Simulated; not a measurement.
# Sn2O3: from a guess to a relaxed structure, part 2 of 2

Where does this trial cell of Sn2O3 go when cell and atoms are let free?

DFT PBE, scalar-relativistic, plane waves, PAW. The steps go on from the part before.

## 4. Final relaxation

The end of the coarse run is made exact in the group found at a tolerance of 0.06 Å and reduced to its primitive cell.

Contents of input.yaml:

```yaml
crystal:
  lattice:
    - [3.524367905, 0.0, 0.0]
    - [-1.7621839525, 3.052192138, 0.0]
    - [0.0, 0.0, 6.2756171575]
  atoms:
    - { symbol: Sn, position: [0.0, 0.0, 0.0] }
    - { symbol: Sn, position: [0.3333333333, 0.6666666667, 0.5] }
    - { symbol: O, position: [0.6666666667, 0.3333333333, 0.2419072615] }
    - { symbol: O, position: [0.6666666667, 0.3333333333, 0.7580927385] }
    - { symbol: O, position: [0.0, 0.0, 0.5] }
basis:
  ecutwfc: 420
kpoints:
  mp_grid: { grid: [12, 12, 6] }
hamiltonian:
  xc: pbe
scf:
  occupations: { method: gaussian, width: 0.1 }
output:
  forces: true
  stress: true
  eigenvalues: true
  write_density: true
  write_potential: true
  elf: true
  volumetric_format: npy
relax:
  adjacent_minimum: "off"
  f_tol: 0.01
  max_steps: 80
  cell: { stress_tol: 0.05 }
```

On the command line:

```
dft run input.yaml --threads 1 --pin off --max-ram 2560MiB --backend cpu --events-out ev --progress --plain --runs-dir out
```

The log of the run (excerpt; [...] marks lines left out):

```text
Warning: RAYON_NUM_THREADS=1 ignored (pool sized by the plan → 1); use --threads N
[...]
Pseudopotentials: kind: paw
Pseudopotential: Sn, paw, valence charge 14, recommended cutoff 420 eV (normal), Sn.paw
Pseudopotential: O, paw, valence charge 6, recommended cutoff 420 eV (normal), O.paw
Functional definition: PBE
[...]
Crystal: 5 atoms, lattice volume = 67.507 Å³
Basis set: ecut = 420 eV, 1299 PW (Γ), exchange–correlation on 48×48×90 points (8 copies of the dense FFT grid, shifted against one another)
Bands: 28, of which v1, the nominal top of the filled ones, is band 23 counted from 1 (22 counted from 0)
Symmetry: 12 space group operations
Space group: P-6m2 (ITA 187), of the structure as read, at distance tolerance 4.1e-5 Å
k-points: 76 of 864 (time reversal used)
[...]
       -0.019229       0.000000      -0.000000
       -0.000000      -0.019229      -0.000000
       -0.000000      -0.000000       0.045449
  P = ⅓ Tr σ = 0.0023 GPa (0.023 kbar)
--- Band table (eV; the first three rows and the last of 76) ---
[... band rows left out ...]
[...]
--- Relaxed structure (3 steps of the walk, 3 accepted, 1 SCFs on fresh bases) ---
  F+E_penalty+E_count = -13747.29497442 eV   max|allowed force component| = 1.634e-3 eV/Å   (the final SCF, on the basis selected at the relaxed cell)
  cell:  # Å, volume = 67.6232 Å³
    - [3.523788326050547, -1.1113408580667204e-34, 0.0]
    - [-1.7618941630252736, 3.051690207918816, 0.0]
    - [0.0, 0.0, 6.288472151541841]
  atoms:
    - { symbol: Sn, position: [-2.3684757860264052e-17, -1.480297366145334e-17, 0.0] }
    - { symbol: Sn, position: [0.33333333333333326, 0.6666666666666666, 0.5] }
    - { symbol: O, position: [0.6666666666666666, 0.33333333333333326, 0.2414592928485393] }
    - { symbol: O, position: [0.6666666666666666, 0.33333333333333326, 0.7585407071514606] }
    - { symbol: O, position: [-2.3684757860264052e-17, -1.480297366145334e-17, 0.5] }
```

It took 72 s on 1 thread of Arm Neoverse V1, shared host; peak memory 0.38 GiB.

Relaxation path:

| step | E - E(step 1) (eV/cell) | largest force component (eV/Å) | pressure (GPa) | volume (Å³) |
| --- | --- | --- | --- | --- |
| 1 | 0.0000 | 0.0200 | 0.14 | 67.51 |
| 2 | 0.0007 | 0.0048 | -0.15 | 67.72 |
| 3 | 0.0002 | 0.0016 | -0.01 | 67.62 |
| 4 | -0.0002 | 0.0016 | 0.00 | 67.62 |

Step 1 is the start. Step 4 repeats the geometry before it on a plane-wave basis chosen anew for that cell, so its energy need not be comparable with the rows above.

|  | before | after | change |
| --- | --- | --- | --- |
| a (Å) | 3.524 | 3.524 | 0.0 % |
| b (Å) | 3.524 | 3.524 | 0.0 % |
| c (Å) | 6.276 | 6.288 | +0.2 % |
| volume (Å³/atom) | 13.50 | 13.52 | +0.2 % |
| shortest distance (Å) | 2.035 | 2.034 | 0.0 % |
| space group (0.01 Å) | P-6m2 | P-6m2 | same |

The run keeps the 12 symmetry operations of the start, so it could not have lowered the symmetry.

Density in a lattice plane of the grid's cell (edges 3.52 and 6.29 Å, at 1.000 of the third edge), which holds Sn and O.

Ten even steps from ' ' (0.08 e/Å³) to '@' (16.47 e/Å³):
```
**==::                  ::==
....                      ..
                            
                            
                            
                            
                            
..                          
--::..                  ..::
==--..                  ..--
--::..                  ..::
..                          
                            
                            
                            
                            
                            
....                      ..
**==::                  ::==
@@##--                  --##
```
Columns run along the first of these edges and rows up along the second, over one cell in 14 and 20 even steps from the bottom left corner. Atoms in the plane (fractional): Sn at (1.00, 0.00), O at (1.00, 0.50).

ELF in the same plane.

Ten even steps from ' ' (0.01) to '@' (0.86):
```
    ..----::......::----..  
::::----::::......::::----::
==----::..::------::..::----
::::......--++++++--......::
        ..--++**++--..      
....    ..::==++==::..    ..
##**--..  ..::::::..  ..--**
@@@@%%==::..........::==%%@@
##%%@@##--....::....--##@@%%
::++%%%%==::::::::::==%%%%++
##%%@@##--....::....--##@@%%
@@@@%%==::..........::==%%@@
##**--..  ..::::::..  ..--**
....    ..::==++==::..    ..
        ..--++**++--..      
::::......--++++++--......::
==----::..::------::..::----
::::----::::......::::----::
    ..----::......::----..  
    ..----::..  ..::----..  
```
Columns run along the first of these edges and rows up along the second, over one cell in 14 and 20 even steps from the bottom left corner. Atoms in the plane (fractional): Sn at (1.00, 0.00), O at (1.00, 0.50).

Both are smooth fields of the valence electrons: close to the nuclei they are not physical.

Outside the cores ELF peaks at 0.87 beside O, off the lines to its neighbours, 0.6 Å from O; 0.83 in the shell around O, 0.6 Å from O.

## 5. What came out

This closing draws on all 2 parts. Changes of volume or cell count from the first structure of part 1.

| quantity | value |
| --- | --- |
| symmetry at the end (tolerance 0.05 Å) | space group P-6m2 (No. 187) |
| conventional cell | a = 3.524 Å, b = 3.524 Å, c = 6.288 Å, α = 90.00°, β = 90.00°, γ = 120.00° |
| volume | 13.52 Å³/atom |
| energy over the elements (uncorrected; H, N, O, F and Cl as molecules), grey Sn | -0.79 eV/atom |
| gap on the mesh | none (metal) |

The space group P-6m2 (No. 187) is kept, and the volume per atom shrinks by 11.1 % from the first guess. It lies below the elements, which doesn't yet make it stable: competing phases were not computed in this session. No finished test with a distortion of lower symmetry is shown, so the end may be a saddle point.
